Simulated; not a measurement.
# C₃H₄AlClO₃: single points with varied inputs, part 2 of 2

Gaussian basis; the settings change from run to run. The steps go on from the part before.

**6. B3LYP/6-31G**

This run has coordinates scaled by 0.92, finite nuclei, D4 dispersion.

File in.yaml:

```yaml
crystal:
  periodic: [false, false, false]
  atoms:
    - {symbol: O, position_ang: [-1.655280, -0.350775, 1.787546]}
    - {symbol: Al, position_ang: [-0.291138, 0.193946, 1.273255]}
    - {symbol: Cl, position_ang: [0.900543, 1.125129, 2.488321]}
    - {symbol: O, position_ang: [-0.528958, 1.131123, -0.091766]}
    - {symbol: C, position_ang: [-0.140629, 0.886277, -1.163725]}
    - {symbol: C, position_ang: [0.529432, -0.150218, -1.493287]}
    - {symbol: C, position_ang: [0.831083, -1.047037, -0.635007]}
    - {symbol: O, position_ang: [0.553797, -1.023572, 0.497426]}
    - {symbol: H, position_ang: [-1.923806, -0.258611, 2.618216]}
    - {symbol: H, position_ang: [-0.367850, 1.563036, -1.872907]}
    - {symbol: H, position_ang: [0.813857, -0.265797, -2.438644]}
    - {symbol: H, position_ang: [1.349788, -1.854191, -0.938332]}
basis:
  gaussian: {orbitals: 6-31G, nuclear_model: gaussian}
hamiltonian: {xc: {name: B3LYP}, dispersion: d4}
output: {forces: true}
```

The run is started by

```bash
$ dft run in.yaml --threads 4 --pin off --events-out ev --progress --plain --max-ram 11315MiB
```

The program printed, cut to the lines that bear on the results:

```text
Functional definition: B3LYP
  name "B3LYP"
  cite "Stephens, Devlin, Chabalowski & Frisch, J. Phys. Chem. 98, 11623 (1994) doi:10.1021/j100096a001"
  cite "Becke, Phys. Rev. A 38, 3098 (1988) doi:10.1103/PhysRevA.38.3098"
  cite "Lee, Yang & Parr, Phys. Rev. B 37, 785 (1988) doi:10.1103/PhysRevB.37.785"
  cite "Vosko, Wilk & Nusair, Can. J. Phys. 58, 1200 (1980) doi:10.1139/p80-159"
[...]
1016 factors; integrals over basis functions are off by at most 3.6e-4 eV
[...]
mean field -28433.03041858 eV, -1044.8945952825 hartree, gradient 5.5e-5 eV, S^2 0.000000; 0 other end points of the search recorded, 0 dependent functions left out
[...]
reference -28433.03068436 eV, -1044.8946050499 hartree; 38, 38 occupied and 50, 50 virtual orbitals, 1016 factors
Total energy: -28433.65578070 eV, -1044.9175769167 hartree
[...]
Atom 2 at     0.900543     1.125129     2.488321 Å, force     3.668184     2.877382     3.781402 eV/Å
Atom 3 at    -0.528958     1.131123    -0.091766 Å, force    -4.226432     4.400209     7.835675 eV/Å
Atom 4 at    -0.140629     0.886277    -1.163725 Å, force     0.169324     2.507208    -7.221512 eV/Å
Atom 5 at     0.529432    -0.150218    -1.493287 Å, force     1.325734    -0.462979    -4.127852 eV/Å
Atom 6 at     0.831083    -1.047037    -0.635007 Å, force     3.499492    -4.116904    -5.410086 eV/Å
Atom 7 at     0.553797    -1.023572     0.497426 Å, force    -0.910192    -2.201964     9.641761 eV/Å
Atom 8 at    -1.923806    -0.258611     2.618216 Å, force    -2.935055     0.051189     5.581392 eV/Å
Atom 9 at    -0.367850     1.563036    -1.872907 Å, force    -0.811773     2.574286    -2.942531 eV/Å
Atom 10 at     0.813857    -0.265797    -2.438644 Å, force     1.160685    -0.468165    -3.845083 eV/Å
Atom 11 at     1.349788    -1.854191    -0.938332 Å, force     2.056611    -3.131625    -1.382182 eV/Å
Dipole moment:     0.118563    -0.174597    -0.855937 e Å
```

Wall time 1.9 s (4 threads of Arm Neoverse V2, shared host).

Largest force 9.932 eV/Å, dipole 4.23 D.

**7. wB97/def2-SVPD**

Options: charge +1, multiplicity 2, atoms shaken by 0.08 Å, a grid of angular degree 47.

File in.yaml:

```yaml
crystal:
  periodic: [false, false, false]
  atoms:
    - {symbol: O, position_ang: [-1.799302, -0.474455, 1.805721]}
    - {symbol: Al, position_ang: [-0.295523, 0.173213, 1.442681]}
    - {symbol: Cl, position_ang: [1.007930, 1.244875, 2.730798]}
    - {symbol: O, position_ang: [-0.632578, 1.169335, -0.187047]}
    - {symbol: C, position_ang: [-0.226511, 0.893016, -1.265396]}
    - {symbol: C, position_ang: [0.697229, -0.115500, -1.724508]}
    - {symbol: C, position_ang: [0.831652, -1.005099, -0.764720]}
    - {symbol: O, position_ang: [0.553346, -1.052244, 0.445419]}
    - {symbol: H, position_ang: [-2.030479, -0.129920, 2.897428]}
    - {symbol: H, position_ang: [-0.379614, 1.725401, -2.077632]}
    - {symbol: H, position_ang: [0.804878, -0.280547, -2.807028]}
    - {symbol: H, position_ang: [1.478544, -1.990077, -1.052500]}
basis:
  gaussian: {orbitals: def2-SVPD, final_grid: {core_spheres: 20, valence_spheres: 16, degree: 47}}
total_charge: 1
magnetization: {spin_polarized: true, initial_magnetization: 1}
hamiltonian: {xc: {name: wB97}}
output: {forces: true}
```

The command is unchanged.

The program printed, cut to the lines that bear on the results:

```text
Functional definition: wB97
  name "wB97"
  cite "Chai & Head-Gordon, J. Chem. Phys. 128, 084106 (2008) doi:10.1063/1.2834918"
  cite "Becke, J. Chem. Phys. 107, 8554 (1997) doi:10.1063/1.475007"
[...]
  # The coefficients of nought are those of the uniform gas.
[...]
      + integral(e_c_pw_opposite_spin*poly(b97_u_opposite, 1, cos1, cos2, cos3, cos4))
1823 factors; their error is unknown
823 factors; integrals over basis functions are off by at most 4.1e-5 eV
[...]
mean field -28416.39125602 eV, -1044.2831173370 hartree, gradient 2.3e-5 eV, S^2 0.769762; 2 other end points of the search recorded, 0 dependent functions left out
[...]
reference -28416.39124006 eV, -1044.2831167505 hartree; 38, 37 occupied and 174, 175 virtual orbitals, 1823 factors
Total energy: -28416.39124006 eV, -1044.2831167505 hartree
[...]
Atom 2 at     1.007930     1.244875     2.730798 Å, force    -0.454383    -0.429826    -0.763174 eV/Å
Atom 3 at    -0.632578     1.169335    -0.187047 Å, force    -0.915137    -0.192059     3.720333 eV/Å
Atom 4 at    -0.226511     0.893016    -1.265396 Å, force     0.646795     5.027950    -6.527635 eV/Å
Atom 5 at     0.697229    -0.115500    -1.724508 Å, force    -2.932754     3.238500    -2.385705 eV/Å
Atom 6 at     0.831652    -1.005099    -0.764720 Å, force     5.917414    -9.980013     2.779664 eV/Å
Atom 7 at     0.553346    -1.052244     0.445419 Å, force    -0.054668     0.453029    -0.594378 eV/Å
Atom 8 at    -2.030479    -0.129920     2.897428 Å, force     0.676812    -1.870980    -5.171776 eV/Å
Atom 9 at    -0.379614     1.725401    -2.077632 Å, force    -0.378146    -1.325285     0.987326 eV/Å
Atom 10 at     0.804878    -0.280547    -2.807028 Å, force     0.610345     0.054104     0.345762 eV/Å
Atom 11 at     1.478544    -1.990077    -1.052500 Å, force    -1.664037     1.876518     0.244678 eV/Å
Dipole moment:     0.337198    -0.265553    -1.896985 e Å
```

Run time: 37 s. Hardware: 4 threads of Arm Neoverse V2, shared host; peak memory 1.4 GiB.

Largest force 11.931 eV/Å, ⟨S²⟩ 0.770.

**8. PBE0/def2-SVP**

Set apart from the defaults: unrestricted orbitals, atoms shaken by 0.15 Å, density fitting with cc-pVTZ-jkfit, a grid of angular degree 47, high accuracy, the search for lower states set to light.

File in.yaml:

```yaml
crystal:
  periodic: [false, false, false]
  atoms:
    - {symbol: O, position_ang: [-1.635780, -0.428294, 2.183145]}
    - {symbol: Al, position_ang: [-0.274295, 0.117362, 1.250640]}
    - {symbol: Cl, position_ang: [0.984178, 1.051482, 2.892789]}
    - {symbol: O, position_ang: [-0.584296, 1.123493, 0.016150]}
    - {symbol: C, position_ang: [-0.127808, 1.060172, -1.233520]}
    - {symbol: C, position_ang: [0.376174, -0.020453, -1.827669]}
    - {symbol: C, position_ang: [0.676043, -1.218657, -0.734541]}
    - {symbol: O, position_ang: [0.779133, -1.287096, 0.575691]}
    - {symbol: H, position_ang: [-2.213607, -0.195563, 2.830721]}
    - {symbol: H, position_ang: [-0.693146, 1.600393, -1.883474]}
    - {symbol: H, position_ang: [0.813111, -0.556568, -2.698917]}
    - {symbol: H, position_ang: [1.311765, -2.068797, -1.110625]}
basis:
  gaussian: {orbitals: def2-SVP, fitting: {mean_field: cc-pVTZ-jkfit}, final_grid: {core_spheres: 20, valence_spheres: 16, degree: 47}}
magnetization: {spin_polarized: true, initial_magnetization: 0}
hamiltonian: {xc: {name: PBE0}}
accuracy: high
scf: {lower_state_search: light}
```

Same command.

The program printed:

```text
Functional definition: PBE0
  name "PBE0"
  cite "Adamo & Barone, J. Chem. Phys. 110, 6158 (1999) doi:10.1063/1.478522"
  cite "Perdew, Burke & Ernzerhof, Phys. Rev. Lett. 77, 3865 (1996) doi:10.1103/PhysRevLett.77.3865"
  parent pbe
  parameter a = 0.25
  parameter kappa = 0.804
  parameter beta = 0.06672455060314922
  exchange = (1 - a)*pbe_x(kappa = kappa, mu = beta*pi^2/3) + a*exact_x
  correlation = pbe_c(beta = beta)
836 factors; integrals over basis functions are off by at most 1.5e-1 eV
mean field evaluation 1: about -28398.6453 eV, gradient 5.1e1 eV
mean field evaluation 2: about -28336.0033 eV, gradient 1.1e2 eV
mean field evaluation 4: about -28407.7465 eV, gradient 1.0e1 eV
mean field evaluation 8: about -28408.3098 eV, gradient 1.3e-1 eV
mean field evaluation 16: about -28408.3097 eV, gradient 3.1e-4 eV
mean field -28408.30966880 eV, -1043.9861244845 hartree, gradient 9.4e-8 eV, S^2 0.000000; 0 other end points of the search recorded, 0 dependent functions left out
reference -28408.30967198 eV, -1043.9861246015 hartree; 38, 38 occupied and 102, 102 virtual orbitals, 836 factors
Total energy: -28408.30967198 eV, -1043.9861246015 hartree
```

Wall time 6 s (4 threads of Arm Neoverse V2, shared host).

⟨S²⟩ 0.000.

**9. r2SCAN50/cc-pVTZ-DK**

Options: a grid of angular degree 23, D3(BJ) with three-body dispersion, high accuracy.

File in.yaml:

```yaml
crystal:
  periodic: [false, false, false]
  atoms:
    - {symbol: O, position_ang: [-1.799217, -0.381277, 1.942985]}
    - {symbol: Al, position_ang: [-0.316454, 0.210810, 1.383973]}
    - {symbol: Cl, position_ang: [0.978851, 1.222966, 2.704696]}
    - {symbol: O, position_ang: [-0.574955, 1.229481, -0.099746]}
    - {symbol: C, position_ang: [-0.152858, 0.963344, -1.264919]}
    - {symbol: C, position_ang: [0.575469, -0.163281, -1.623138]}
    - {symbol: C, position_ang: [0.903351, -1.138084, -0.690225]}
    - {symbol: O, position_ang: [0.601954, -1.112578, 0.540681]}
    - {symbol: H, position_ang: [-2.091094, -0.281099, 2.845887]}
    - {symbol: H, position_ang: [-0.399837, 1.698952, -2.035769]}
    - {symbol: H, position_ang: [0.884627, -0.288910, -2.650700]}
    - {symbol: H, position_ang: [1.467161, -2.015425, -1.019926]}
basis:
  gaussian: {orbitals: cc-pVTZ-DK, final_grid: {core_spheres: 8, valence_spheres: 7, degree: 23}}
hamiltonian: {xc: {name: r2SCAN50}, dispersion: d3bjatm}
accuracy: high
```

Same command.

The program printed, cut to the lines that bear on the results:

```text
Functional definition: r2SCAN50
  name "r2SCAN50"
  cite "Bursch, Neugebauer, Ehlert & Grimme, J. Chem. Phys. 156, 134105 (2022) doi:10.1063/5.0086040"
  cite "Furness, Kaplan, Ning, Perdew & Sun, J. Phys. Chem. Lett. 11, 8208 (2020) doi:10.1021/acs.jpclett.0c02405"
  cite "Furness, Kaplan, Ning, Perdew & Sun, J. Phys. Chem. Lett. 11, 9248 (2020) doi:10.1021/acs.jpclett.0c03077"
  parent r2scan
[...]
5384 factors; integrals over basis functions are off by at most 1.2e-8 eV
[...]
mean field -28493.60904149 eV, -1047.1208186130 hartree, gradient 5.7e-8 eV, S^2 0.000000; 0 other end points of the search recorded, 0 dependent functions left out
reference -28493.60904210 eV, -1047.1208186353 hartree; 38, 38 occupied and 266, 266 virtual orbitals, 5384 factors
Total energy: -28493.73344248 eV, -1047.1253902649 hartree
Relativity: scalar
```

Run time: 25 s. Hardware: 4 threads of Arm Neoverse V2, shared host; peak memory 3 GiB.

**10. BHLYP/6-31G**

Set apart from the defaults: D4 dispersion, high accuracy.

in.yaml, as its differences from that of step 9:

```diff
@@ -16,4 +16,4 @@
 basis:
-  gaussian: {orbitals: cc-pVTZ-DK, final_grid: {core_spheres: 8, valence_spheres: 7, degree: 23}}
-hamiltonian: {xc: {name: r2SCAN50}, dispersion: d3bjatm}
+  gaussian: {orbitals: 6-31G}
+hamiltonian: {xc: {name: BHLYP}, dispersion: d4}
 accuracy: high
```

Same command.

The program printed:

```text
Functional definition: BHLYP
  name "BHLYP"
  cite "Becke, J. Chem. Phys. 98, 1372 (1993) doi:10.1063/1.464304"
  cite "Becke, Phys. Rev. A 38, 3098 (1988) doi:10.1103/PhysRevA.38.3098"
  cite "Lee, Yang & Parr, Phys. Rev. B 37, 785 (1988) doi:10.1103/PhysRevB.37.785"
  parameter a = 0.5
  exchange = (1 - a)*b88_x + a*exact_x
  correlation = lyp_c
2184 factors; integrals over basis functions are off by at most 7.6e-9 eV
mean field evaluation 1: about -28423.7709 eV, gradient 6.6e1 eV
mean field evaluation 2: about -28420.8582 eV, gradient 7.9e1 eV
mean field evaluation 4: about -28431.6540 eV, gradient 2.6e0 eV
mean field evaluation 8: about -28432.2133 eV, gradient 3.0e-1 eV
mean field evaluation 16: about -28432.2138 eV, gradient 7.7e-5 eV
mean field -28432.21378973 eV, -1044.8645847259 hartree, gradient 7.9e-8 eV, S^2 0.000000; 0 other end points of the search recorded, 0 dependent functions left out
reference -28432.21382034 eV, -1044.8645858509 hartree; 38, 38 occupied and 50, 50 virtual orbitals, 2184 factors
Total energy: -28432.65941890 eV, -1044.8809612957 hartree
```

Run time: 4.3 s. Hardware: 4 threads of Arm Neoverse V2, shared host.

**11. All runs side by side**

| level | charge | multiplicity | geometry | functions | energy (eV) | time |
| --- | --- | --- | --- | --- | --- | --- |
| revPBE0/aug-cc-pVTZ | 1 | 2 | shaken | 468 | -28429.402 | 2.7 min |
| r2SCANh/6-31++G** | 0 | 1 | scaled | 184 | -28431.005 | 7 s |
| RPBE/STO-3G | 0 | 1 | relaxed | 52 | -28103.052 | 0.7 s |
| RPBE/def2-SVPD | 0 | 1 | relaxed | 212 | -28429.443 | 2.9 s |
| B3LYP/6-31G | 0 | 1 | scaled | 88 | -28433.656 | 1.9 s |
| wB97/def2-SVPD | 1 | 2 | shaken | 212 | -28416.391 | 37 s |
| PBE0/def2-SVP | 0 | 1 | shaken | 140 | -28408.310 | 6 s |
| r2SCAN50/cc-pVTZ-DK | 0 | 1 | relaxed | 304 | -28493.733 | 25 s |
| BHLYP/6-31G | 0 | 1 | relaxed | 88 | -28432.659 | 4.3 s |

**12. Outcome**

This closing draws on all 2 parts.

| quantity | value |
| --- | --- |
| runs | 9 |
| quickest | RPBE/STO-3G, 0.7 s |
| slowest | revPBE0/aug-cc-pVTZ, 2.7 min |
| spread of total energies, same state and geometry | 390.7 eV |

revPBE0/aug-cc-pVTZ took 234 times as long as RPBE/STO-3G. The jobs differ in tasks and options as well as level. The totals spread over 391 eV; they can't be compared across methods or bases. Some of these runs are scalar-relativistic and others not, which shifts the totals of all-electron atoms past neon by several eV an atom and more; core potentials, where a basis has them, take the core out of the total altogether. At the PBE0-D4/def2-TZVP geometry and in the same state, the sound runs without point charges leave forces up to 4.63 eV/Å (RPBE/STO-3G), against 9.9 eV/Å where the atoms were moved.
